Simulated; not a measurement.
Relaxation of a periodic cell of 17 atoms, LiMg8O8 (host MgO, host structure Fm-3m, interstitial Li), cell charge +1, to a largest force component of 0.03 eV/Å in at most 60 steps.

Level of theory: DFT LDA, scalar-relativistic, plane waves, PAW. Settings: PAW set soft_1, cutoff 420 eV, k mesh 2x2x2, fermi-dirac smearing 0.02 eV, no spin polarisation.

```xyz
17
Lattice="0.0000 4.1948 4.1948 4.1948 0.0000 4.1948 4.1948 4.1948 0.0000" Properties=species:S:1:pos:R:3:forces:R:3
Mg 0.000 0.000 0.000 0.48 0.43 0.50
O 2.097 2.097 2.097 0.03 0.05 0.03
Mg 2.097 2.097 0.000 -0.44 -0.49 0.43
O 4.195 4.195 2.097 -0.05 -0.03 0.05
Mg 2.097 0.000 2.097 -0.50 0.42 -0.48
O 4.195 2.097 4.195 -0.03 0.06 -0.03
Mg 4.195 2.097 2.097 -2.46 2.75 2.51
O 6.292 4.195 4.195 -0.64 0.53 0.62
Mg 0.000 2.097 2.097 0.42 -0.51 -0.44
O 2.097 4.195 4.195 0.05 -0.03 -0.05
Mg 2.097 4.195 2.097 3.18 -2.81 3.09
O 4.195 6.292 4.195 0.71 -0.83 0.74
Mg 2.097 2.097 4.195 2.37 2.52 -2.31
O 4.195 4.195 6.292 0.49 0.44 -0.51
Mg 4.195 4.195 4.195 -3.24 -3.02 -3.34
O 6.292 6.292 6.292 -0.78 -0.85 -0.75
Li 5.215 5.143 5.248 0.40 1.38 -0.06
```

Task: Where does it end, and by what steps?

Result: The forces met the threshold. Limits of this set-up: coarse k mesh, PAW files made for another functional, charged cell in a uniform background, uncorrected. After 4 steps the energy has fallen by 1.756 eV; Mg15 moved furthest, 0.17 Å.

| step | energy less start (eV) | largest force component (eV/Å) | accepted |
| --- | --- | --- | --- |
| 0 | 0.0000 | 3.339 | yes |
| 1 | -1.1204 | 2.074 | yes |
| 2 | -1.7142 | 0.625 | yes |
| 3 | -1.7552 | 0.057 | yes |
| 4 | -1.7562 | 0.014 | yes |

```xyz
17
Lattice="0.0000 4.1948 4.1948 4.1948 0.0000 4.1948 4.1948 4.1948 0.0000" Properties=species:S:1:pos:R:3
Mg -0.002 -0.006 0.000
O 2.095 2.091 2.097
Mg 2.096 2.092 0.000
O 4.194 4.190 2.097
Mg 2.096 -0.006 2.098
O 4.194 2.091 4.196
Mg 4.099 2.186 2.192
O 6.268 4.212 4.218
Mg -0.002 2.092 2.098
O 2.095 4.190 4.196
Mg 2.190 4.094 2.192
O 4.216 6.263 4.218
Mg 2.190 2.186 4.101
O 4.216 4.212 6.269
Mg 4.099 4.094 4.100
O 6.267 6.263 6.269
Li 5.242 5.237 5.244
```

Run time: 20 s on 1 thread of Arm Neoverse V1 (shared host), peak memory 0.39 GiB.
